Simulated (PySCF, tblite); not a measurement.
**C6H4FNO2: geometry, infrared bands, NMR shifts, spin-spin couplings and electronic excitations**

Wanted: the infrared bands, NMR shifts, spin-spin couplings and electronic excitations of C6H4FNO2 (`O=[N+]([O-])c1ccc(F)cc1`), by calculation.

Programs: tblite 0.8.0 and PySCF 2.14.0, with density-fitted response routines of our own. Each step states its level of theory. These are calculated values for one molecule in the gas phase, unless marked as measured. Atoms count from 0, in the outputs and in this text.

**What was measured.**

Viesser, Ducati, Tormena, Autschbach, PCCP 2018 (ESI) reports, for a solution: ¹³C shift of C6 in CDCl3 against TMS 166.46 ppm.

G. Saielli, R. Bini, A. Bagno, Computational 19F NMR. 2. Organic compounds, RSC Adv. 2014, ESI (exp. from Berger-Braun-Kalinowski 1994 and Everett 1995) reports: ¹⁹F shift of F7 against CFCl3 (phase not stated) -102.7 ppm.

How close the calculation comes is told below.

## Step 1: The molecule as given

14 atoms, charge 0, multiplicity 1; geometry from: force field or distance geometry start.

Bonds of the start (Å): O0–N1 1.25, N1–O2 1.41, N1–C3 1.42, C3–C4 1.40, C4–C5 1.40, C5–C6 1.39, C6–F7 1.35, C6–C8 1.37, C8–C9 1.37, C9–C3 1.37, C4–H10 1.09, C5–H11 1.08, C8–H12 1.10, C9–H13 1.10.

## Step 2: Relaxing the molecule with GFN2-xTB

The job: settings as JSON, then the geometry in Å.

```
{"job": {"kind": "relax", "xc": "GFN2-xTB", "basis": "xTB"}, "charge": 0, "multiplicity": 1}
O      2.813000     1.359600    -0.340800
N      2.272300     0.250000    -0.174700
O      3.095300    -0.889100    -0.062000
C      0.864600     0.084400    -0.070200
C      0.304200    -1.182900     0.140800
C     -1.090500    -1.285700     0.224400
C     -1.884100    -0.146400     0.122600
F     -3.223000    -0.259900     0.223100
C     -1.296100     1.074400    -0.065000
C      0.066800     1.196800    -0.156400
H      0.942300    -2.062700     0.208500
H     -1.493300    -2.275800     0.379800
H     -1.932300     1.970600    -0.135200
H      0.560100     2.166300    -0.316900
```

Command:

```
$ OMP_NUM_THREADS=1 python probes_run.py task.json out
```

The driver reads the jobs from task.json and runs them one after another.

The program printed:

```text
step      E/eV     max force
  0    -830.78810    6.735
  1    -831.69290    1.821
  2    -831.70811    2.573
  3    -831.74715    0.586
  4    -831.75572    0.362
  5    -831.76567    0.235
  6    -831.77257    0.184
  7    -831.77532    0.159
  8    -831.77698    0.105
  9    -831.77782    0.087
 10    -831.77832    0.057
 11    -831.77852    0.054
 12    -831.77864    0.039
 13    -831.77878    0.033
 14    -831.77888    0.025
 15    -831.77892    0.013
 16    -831.77893    0.010
 17    -831.77894    0.011
 18    -831.77895    0.010
 19    -831.77896    0.009
```

Along the way:

```tsv
step	energy from step 0 (eV)	largest force (eV/Å)
0	0.0000	6.7354
1	-0.9048	1.8210
2	-0.9200	2.5735
3	-0.9591	0.5862
4	-0.9676	0.3620
5	-0.9776	0.2354
6	-0.9845	0.1837
7	-0.9872	0.1587
8	-0.9889	0.1046
9	-0.9897	0.0871
10	-0.9902	0.0568
11	-0.9904	0.0539
12	-0.9905	0.0394
13	-0.9907	0.0327
14	-0.9908	0.0253
15	-0.9908	0.0130
16	-0.9908	0.0098
17	-0.9908	0.0114
18	-0.9909	0.0100
19	-0.9909	0.0087
```

Close pairs (by a distance rule), those that changed most:

```tsv
bond	before (Å)	after (Å)	change (Å)
N1–O2	1.410	1.211	-0.199
O0–N1	1.245	1.211	-0.034
C8–H12	1.101	1.078	-0.023
N1–C3	1.421	1.444	+0.023
C4–C5	1.401	1.380	-0.021
C9–H13	1.100	1.079	-0.020
C6–C8	1.368	1.387	+0.019
C3–C9	1.372	1.390	+0.019
```

The final coordinates are the input of the step that follows.

## Step 3: Infrared spectrum with GFN2-xTB

The job: settings as JSON, then the geometry in Å.

```
{"job": {"kind": "ir", "xc": "GFN2-xTB", "basis": "xTB"}, "charge": 0, "multiplicity": 1}
O      2.761332     1.311283    -0.334857
N      2.308127     0.201127    -0.163243
O      2.967658    -0.810444    -0.068988
C      0.873143     0.074608    -0.062902
C      0.311702    -1.182428     0.131999
C     -1.059988    -1.303025     0.228000
C     -1.838622    -0.159405     0.127377
F     -3.170070    -0.274363     0.220430
C     -1.288430     1.098967    -0.067080
C      0.083448     1.214553    -0.163443
H      0.957826    -2.043790     0.205484
H     -1.532779    -2.259880     0.378921
H     -1.932146     1.960525    -0.138788
H      0.558122     2.171799    -0.315077
```

The program printed:

```text
mode    cm-1     km/mol
  1      45.3      0.00
  2     106.0     10.44
  3     208.4      7.72
  4     295.6      0.30
  5     342.1      0.16
  6     375.7      0.00
  7     378.8      4.55
  8     465.1      0.25
  9     542.4      0.03
 10     605.1      0.17
 11     609.1     28.03
 12     644.0      5.91
 13     739.6     77.72
 14     782.1     10.25
 15     838.7     28.77
 16     867.8      0.24
 17     867.9     98.55
 18     918.3      0.06
 19     925.3      0.00
 20    1008.3      3.46
 21    1109.6      3.45
 22    1129.3     38.86
 23    1154.7     35.39
 24    1237.6      2.80
 25    1241.7    230.70
 26    1336.7    465.73
 27    1341.8      2.56
 28    1418.0      1.03
 29    1456.3     55.19
 30    1584.7     93.70
 31    1588.5      0.20
 32    1666.2    367.64
 33    3104.5      0.51
 34    3105.6      0.25
 35    3120.7      1.32
 36    3121.4      2.14
```

The strongest bands and the atoms that carry them (share of the mass-weighted mode):

```tsv
cm⁻¹	km/mol	atoms
740	77.7	N1 48 %, C3 17 %
868	98.5	C4 14 %, C9 14 %, N1 12 %, C5 11 %
1129	38.9	C3 41 %, H13 17 %, H10 17 %
1242	230.7	C6 39 %, F7 12 %, C3 11 %
1337	465.7	N1 46 %, O0 26 %, O2 26 %
1456	55.2	C6 20 %, C9 13 %, C4 13 %, C3 11 %
1585	93.7	C8 23 %, C5 22 %, C4 20 %, C9 19 %
1666	367.6	N1 65 %, O2 17 %, O0 17 %
```

## Step 4: Optimising the geometry at PBE0-D3(BJ)/def2-SVP

The job: settings as JSON, then the geometry in Å.

```
{"job": {"xc": "PBE0", "basis": "def2-SVP", "d3": "d3bj", "grid": 1, "shake": 0.01, "kind": "geom"}, "charge": 0, "multiplicity": 1}
O      2.781740     1.285730    -0.330680
N      2.302450     0.196600    -0.165400
O      2.947460    -0.812760    -0.077640
C      0.906370     0.076870    -0.066430
C      0.308890    -1.189110     0.121450
C     -1.063900    -1.298210     0.225610
C     -1.829040    -0.161400     0.127620
F     -3.154610    -0.268910     0.215380
C     -1.290260     1.104370    -0.047730
C      0.080750     1.212120    -0.153420
H      0.948960    -2.046710     0.214310
H     -1.526980    -2.258960     0.385620
H     -1.960430     1.970740    -0.148380
H      0.541440     2.174560    -0.308070
```

The program printed:

```text
step   0  E = -535.02547586  max force = 0.058449
step   1  E = -535.02998151  max force = 0.012963
step   2  E = -535.02985585  max force = 0.006136
step   3  E = -535.03016148  max force = 0.002050
step   4  E = -535.03018332  max force = 0.002118
step   5  E = -535.03019917  max force = 0.001248
step   6  E = -535.03020560  max force = 0.000366
optimisation converged
```

Wall time 81 s (1 thread of Arm Neoverse V1, shared host); peak memory 0.64 GiB.

Along the way: (the energy doesn't fall at every step)

```tsv
step	energy from step 0 (eV)	largest force component (eV/Å)
0	0.0000	3.0056
1	-0.1226	0.6666
2	-0.1192	0.3155
3	-0.1275	0.1054
4	-0.1281	0.1089
5	-0.1285	0.0642
6	-0.1287	0.0188
```

Distances of close pairs at the start and the end, largest changes first:

```tsv
bond	before (Å)	after (Å)	change (Å)
N1–C3	1.405	1.466	+0.061
C3–C4	1.412	1.392	-0.020
C5–C6	1.374	1.393	+0.019
C4–H10	1.074	1.090	+0.016
C3–C9	1.406	1.392	-0.014
C5–H11	1.078	1.091	+0.013
C9–H13	1.078	1.090	+0.012
N1–O2	1.201	1.211	+0.010
```

The final coordinates are the input of the step that follows.

```tsv
at the end point	value
point group (found at 0.08 Å tolerance)	C2v
rotational constants (GHz, main isotopes)	3.986, 0.807, 0.671
dipole moment (D)	3.16
```

## Step 5: Shielding tensors: PBE0/pcSseg-1

The job: settings as JSON, then the geometry in Å.

```
{"job": {"kind": "nmr", "xc": "PBE0", "basis": "pcSseg-1"}, "charge": 0, "multiplicity": 1}
O      2.838412     1.339481    -0.387083
N      2.382819     0.232778    -0.203052
O      3.034698    -0.780890    -0.086794
C      0.924924     0.110354    -0.109500
C      0.365604    -1.147010     0.101563
C     -1.015127    -1.261200     0.198634
C     -1.796498    -0.114388     0.082818
F     -3.113258    -0.224461     0.181836
C     -1.237819     1.143149    -0.132234
C      0.143133     1.255949    -0.230160
H      1.022369    -2.012768     0.186085
H     -1.499793    -2.224634     0.363821
H     -1.891109     2.012869    -0.217834
H      0.631725     2.216162    -0.395709
```

Method: GIAO PBE0/pcSseg-1 NMR shielding, non-relativistic, gas phase.

The program printed:

```text
coarse grid: 13320 points
cycle   1  E = -535.0129486353  dE =  2.296e+00  |g| = 1.211e+00  |ddm| = 3.957e+00
cycle   2  E = -534.4844845671  dE =  5.285e-01  |g| = 2.195e+00  |ddm| = 2.253e+00
cycle   3  E = -535.2692837349  dE = -7.848e-01  |g| = 1.367e-01  |ddm| = 1.507e+00
cycle   4  E = -535.2699324156  dE = -6.487e-04  |g| = 1.212e-01  |ddm| = 2.202e-01
cycle   5  E = -535.2735355978  dE = -3.603e-03  |g| = 2.509e-02  |ddm| = 1.250e-01
cycle   6  E = -535.2736922064  dE = -1.566e-04  |g| = 5.398e-03  |ddm| = 2.616e-02
cycle   7  E = -535.2736968138  dE = -4.607e-06  |g| = 3.116e-03  |ddm| = 5.622e-03
final grid: 133752 points
cycle   8  E = -535.3580857078  dE = -1.009e-05  |g| = 1.579e-02  |ddm| = 5.234e-02
cycle   9  E = -535.3579347941  dE =  1.509e-04  |g| = 3.279e-02  |ddm| = 3.613e-02
cycle  10  E = -535.3581250559  dE = -1.903e-04  |g| = 6.021e-03  |ddm| = 2.581e-02
cycle  11  E = -535.3581320813  dE = -7.025e-06  |g| = 7.715e-04  |ddm| = 4.954e-03
cycle  12  E = -535.3581321778  dE = -9.659e-08  |g| = 2.546e-04  |ddm| = 6.662e-04
cycle  13  E = -535.3581321918  dE = -1.393e-08  |g| = 8.288e-05  |ddm| = 3.015e-04
cycle  14  E = -535.3581321932  dE = -1.425e-09  |g| = 2.575e-05  |ddm| = 8.597e-05
cycle  15  E = -535.3581321933  dE = -1.432e-10  |g| = 6.044e-06  |ddm| = 2.648e-05
converged SCF energy = -535.3581321933

GIAO shielding tensors (ppm)
atom      isotropic    diamagn.    paramagn.     s11        s22        s33       span
  0 O     -280.105     397.651    -677.757   -626.191   -422.287    208.162    834.353
  1 N     -125.433     310.860    -436.293   -270.878   -159.647     54.226    325.105
  2 O     -280.340     397.750    -678.089   -626.891   -422.266    208.138    835.029
  3 C       36.567     255.998    -219.432    -39.531     38.577    110.653    150.184
  4 C       51.352     253.711    -202.359    -41.342     18.585    176.813    218.154
  5 C       63.684     256.986    -193.302    -19.228     44.004    166.275    185.504
  6 C       10.000     252.958    -242.958    -84.644     27.962     86.683    171.327
  7 F      274.619     476.027    -201.408    187.133    258.260    378.463    191.330
  8 C       63.747     257.035    -193.288    -19.072     43.956    166.357    185.429
  9 C       51.347     253.696    -202.350    -41.338     18.545    176.833    218.171
 10 H       22.684      29.875      -7.191     18.752     23.240     26.060      7.309
 11 H       24.024      29.298      -5.274     20.347     24.795     26.929      6.581
 12 H       24.021      29.193      -5.171     20.350     24.799     26.915      6.565
 13 H       22.684      29.812      -7.128     18.747     23.239     26.064      7.317
```

Run time: 24 s. Hardware: 1 thread of Arm Neoverse V1, shared host; peak memory 1.1 GiB.

Shifts follow as δ = σ(reference) − σ, with reference shieldings (ppm) from runs at the same level and on the same kind of geometry: ¹H TMS 31.27, ¹³C TMS 184.4, ¹⁹F CFCl3 177.2, ¹⁵N NH3 265.7, ¹⁷O H2O 334.6. The references are single molecules in the gas phase, so shifts against H2O, NH3, PH3, H3PO4 or CFCl3 are not on the usual liquid scales and can be off by tens of ppm. Atoms listed in one row are averaged.

```tsv
atoms	environment	σ (ppm)	δ (ppm)	δ scaled to CDCl3	measured
C6	aromatic carbon bearing fluorine	10.0	174.4	168.8	166.5 [a]
C3	aromatic carbon bearing nitrogen	36.6	147.8	143.0	–
C4, C9	aromatic CH	51.3	133.1	128.7	–
C5, C8	aromatic CH	63.7	120.7	116.7	–
H10, H13	hydrogen on an aromatic CH	22.68	8.58	8.35	–
H11, H12	hydrogen on an aromatic CH	24.02	7.24	7.08	–
O0, O2	oxygen bonded to N	-280.2	614.8	–	–
N1	nitro nitrogen	-125.4	391.1	–	–
F7	aryl fluorine	274.6	-97.4	–	-102.7 [b]
```

The scaled column applies a straight-line fit of computed shieldings to shifts measured in CDCl3, and one for carbons that bear F (root-mean-square error 0.21 ppm for H, 2.0 ppm for C).

Measured values: [a] solution, CDCl3; Viesser, Ducati, Tormena, Autschbach, PCCP 2018 (ESI), against TMS; [b] G. Saielli, R. Bini, A. Bagno, Computational 19F NMR. 2. Organic compounds, RSC Adv. 2014, ESI (exp. from Berger-Braun-Kalinowski 1994 and Everett 1995), against CFCl3.

Charges from the same density, by scheme (e):

```tsv
atoms	Mulliken	IAO	Hirshfeld	ESP fit
O0, O2	-0.31	-0.39	-0.18	-0.42
N1	0.25	0.58	0.24	0.73
C3	0.05	0.01	0.01	0.02
C4, C9	0.00	-0.12	-0.03	-0.18
C5, C8	-0.15	-0.19	-0.06	-0.26
C6	0.36	0.32	0.11	0.38
F7	-0.26	-0.25	-0.06	-0.18
```

Mayer bond orders: O0–N1 1.58, N1–O2 1.58, N1–C3 0.77, C3–C4 1.39, C4–C5 1.42, C5–C6 1.41, C6–F7 0.92, C6–C8 1.41, C8–C9 1.42, C9–C3 1.39.

Ring of atoms C3, C4, C5, C6, C8, C9: NICS(0) -10.5, NICS(1) -11.2, NICS(1)zz -26.3 ppm (means of both faces).

## Step 6: Spin-spin couplings: B3LYP/pcJ-1

Same as in step 5 but for these lines:

```diff
@@ -1,2 +1,2 @@
-{"job": {"kind": "nmr", "xc": "PBE0", "basis": "pcSseg-1"}, "charge": 0, "multiplicity": 1}
+{"job": {"kind": "j", "xc": "B3LYP", "basis": "pcJ-1"}, "charge": 0, "multiplicity": 1}
 O      2.838412     1.339481    -0.387083
```

With the program's defaults for keys left out, this is: B3LYP/pcJ-1 indirect spin-spin coupling, non-relativistic, gas phase.

The program printed:

```text
coarse grid: 13320 points
cycle   1  E = -535.6130290674  dE =  2.183e+00  |g| = 1.289e+00  |ddm| = 3.933e+00
cycle   2  E = -534.9341996281  dE =  6.788e-01  |g| = 2.456e+00  |ddm| = 2.489e+00
cycle   3  E = -535.8909599420  dE = -9.568e-01  |g| = 1.662e-01  |ddm| = 1.667e+00
cycle   4  E = -535.8917009990  dE = -7.411e-04  |g| = 1.493e-01  |ddm| = 2.473e-01
cycle   5  E = -535.8970259364  dE = -5.325e-03  |g| = 3.611e-02  |ddm| = 1.439e-01
cycle   6  E = -535.8973495046  dE = -3.236e-04  |g| = 7.556e-03  |ddm| = 3.344e-02
cycle   7  E = -535.8973557658  dE = -6.261e-06  |g| = 5.522e-03  |ddm| = 8.274e-03
cycle   8  E = -535.8973608252  dE = -5.059e-06  |g| = 1.843e-03  |ddm| = 4.832e-03
final grid: 133752 points
cycle   9  E = -535.9977436097  dE = -2.078e-04  |g| = 8.965e-03  |ddm| = 3.695e-02
cycle  10  E = -535.9976990123  dE =  4.460e-05  |g| = 1.775e-02  |ddm| = 1.854e-02
cycle  11  E = -535.9977536279  dE = -5.462e-05  |g| = 4.474e-03  |ddm| = 1.448e-02
cycle  12  E = -535.9977570517  dE = -3.424e-06  |g| = 1.511e-03  |ddm| = 4.091e-03
cycle  13  E = -535.9977574117  dE = -3.600e-07  |g| = 4.660e-04  |ddm| = 1.233e-03
cycle  14  E = -535.9977574536  dE = -4.195e-08  |g| = 9.251e-05  |ddm| = 3.201e-04
cycle  15  E = -535.9977574552  dE = -1.578e-09  |g| = 2.599e-05  |ddm| = 8.551e-05
cycle  16  E = -535.9977574554  dE = -1.228e-10  |g| = 9.893e-06  |ddm| = 2.658e-05
converged SCF energy = -535.9977574554

Indirect spin-spin couplings (Hz)
  i      j    bonds     total        FC       PSO       DSO        SD
  0 O    7 F    6     -1.261    -0.209     0.418     0.115    -1.585
  0 O   10 H    4      0.419     0.197    -0.024     0.246         -
  0 O   11 H    5     -0.163    -0.124    -0.213     0.175         -
  1 N    7 F    5      0.520    -0.085     0.266     0.072     0.266
  1 N   10 H    3     -1.798    -1.929     0.212    -0.080         -
  1 N   11 H    4     -0.510    -0.505    -0.092     0.087         -
  1 N   12 H    4     -0.504    -0.499    -0.092     0.087         -
  1 N   13 H    3     -1.808    -1.940     0.212    -0.081         -
  2 O    7 F    6     -1.268    -0.210     0.415     0.115    -1.588
  2 O   12 H    5     -0.163    -0.124    -0.213     0.175         -
  2 O   13 H    4      0.421     0.198    -0.023     0.246         -
  3 C    7 F    4      5.758     1.410    -1.521    -0.231     6.100
  3 C   10 H    2     -3.761    -2.616    -1.059    -0.086         -
  3 C   11 H    3      9.367     9.451     0.295    -0.378         -
  3 C   12 H    3      9.336     9.419     0.295    -0.378         -
  3 C   13 H    2     -3.775    -2.628    -1.061    -0.085         -
  4 C    7 F    3      7.746     7.359     2.450    -0.322    -1.740
  4 C   10 H    1    179.377   178.604    -0.241     1.014         -
  4 C   11 H    2      0.789     2.020    -0.960    -0.271         -
  4 C   12 H    4     -1.010    -0.943     0.335    -0.402         -
  4 C   13 H    3      5.725     5.810     0.366    -0.451         -
  5 C    7 F    2     21.195    33.474   -16.676    -0.123     4.520
  5 C   10 H    2      0.873     2.005    -0.875    -0.257         -
  5 C   11 H    1    174.656   173.501     0.190     0.965         -
  5 C   12 H    3      4.785     4.813     0.459    -0.487         -
  5 C   13 H    4     -1.279    -1.230     0.345    -0.393         -
  6 C    7 F    1   -328.615  -309.802   -21.103     0.894     1.395
  6 C   10 H    3     11.453    11.537     0.274    -0.358         -
  6 C   11 H    2     -4.223    -3.122    -0.959    -0.142         -
  6 C   12 H    2     -4.192    -3.093    -0.956    -0.143         -
  6 C   13 H    3     11.490    11.575     0.273    -0.358         -
  7 F    8 C    2     20.816    33.133   -16.722    -0.124     4.530
  7 F    9 C    3      7.639     7.289     2.424    -0.322    -1.752
  7 F   10 H    4      4.504     4.455     1.500    -1.309    -0.142
  7 F   11 H    3      8.241    12.013    -2.898    -0.061    -0.813
  7 F   12 H    3      8.006    11.775    -2.892    -0.068    -0.809
  7 F   13 H    4      4.537     4.494     1.494    -1.310    -0.141
  8 C   10 H    4     -1.284    -1.235     0.345    -0.394         -
  8 C   11 H    3      4.775     4.803     0.459    -0.487         -
  8 C   12 H    1    174.834   173.681     0.190     0.964         -
  8 C   13 H    2      0.866     1.997    -0.875    -0.256         -
  9 C   10 H    3      5.714     5.800     0.366    -0.451         -
  9 C   11 H    4     -1.000    -0.933     0.335    -0.402         -
  9 C   12 H    2      0.797     2.028    -0.960    -0.271         -
  9 C   13 H    1    179.227   178.453    -0.239     1.014         -
 10 H   11 H    3     10.256    10.430     0.080    -0.254         -
 10 H   12 H    5      0.289     0.406     1.642    -1.760         -
 10 H   13 H    4      2.562     2.686     1.730    -1.854         -
 11 H   12 H    4      2.568     2.693     1.810    -1.935         -
 11 H   13 H    5      0.287     0.404     1.643    -1.760         -
 12 H   13 H    3     10.256    10.430     0.080    -0.254         -
```

Run time: 58 s. Hardware: 1 thread of Arm Neoverse V1, shared host; peak memory 1.3 GiB.

A choice of the couplings up to four bonds, sorted by the number of bonds, with means over like pairs; isotopes 13C, 19F, 1H, 15N, 17O:

```tsv
pair	bonds	J (Hz)	Fermi contact (Hz)	dihedral (°)
C6–F7	1	-328.6	-309.8	–
C4–H10	1	179.3	178.5	–
C5–H11	1	174.7	173.6	–
C5–F7	2	21.0	33.3	–
C6–H11	2	-4.2	-3.1	–
C3–H10	2	-3.8	-2.6	–
C6–H10	3	11.5	11.6	180
H10–H11	3	10.3	10.4	0
C3–H11	3	9.4	9.4	-180
F7–H11	3	8.1	11.9	0
C4–F7	3	7.7	7.3	-180
C4–H13	3	5.7	5.8	-180
C5–H12	3	4.8	4.8	180
N1–H10	3	-1.8	-1.9	0
C3–F7	4	5.8	1.4	–
F7–H10	4	4.5	4.5	–
H11–H12	4	2.6	2.7	–
H10–H13	4	2.6	2.7	–
C5–H13	4	-1.3	-1.2	–
C4–H12	4	-1.0	-0.9	–
```

The spin-dipole term was solved for some atoms only; pairs without it lack that part.

The response was solved for the nuclei of F, H alone, so couplings that need other nuclei can be missing.

Quadrupole couplings from the field gradients of the same density:

```tsv
atom	isotope	eQq/h (MHz)	η
O2	17O	13.9	0.57
O0	17O	13.9	0.57
N1	14N	-1.141	0.40
```

Shifts (PBE0/pcSseg-1, unscaled) and these couplings together give the proton spectrum at 500 MHz below.

¹H NMR δ 8.58 (dd, J = 10.3, 4.5 Hz, 2H), 7.24 (dd, J = 10.3, 8.1 Hz, 2H). The letters are first-order; like nuclei with unlike couplings give more lines.

[end of part 1 of 2]
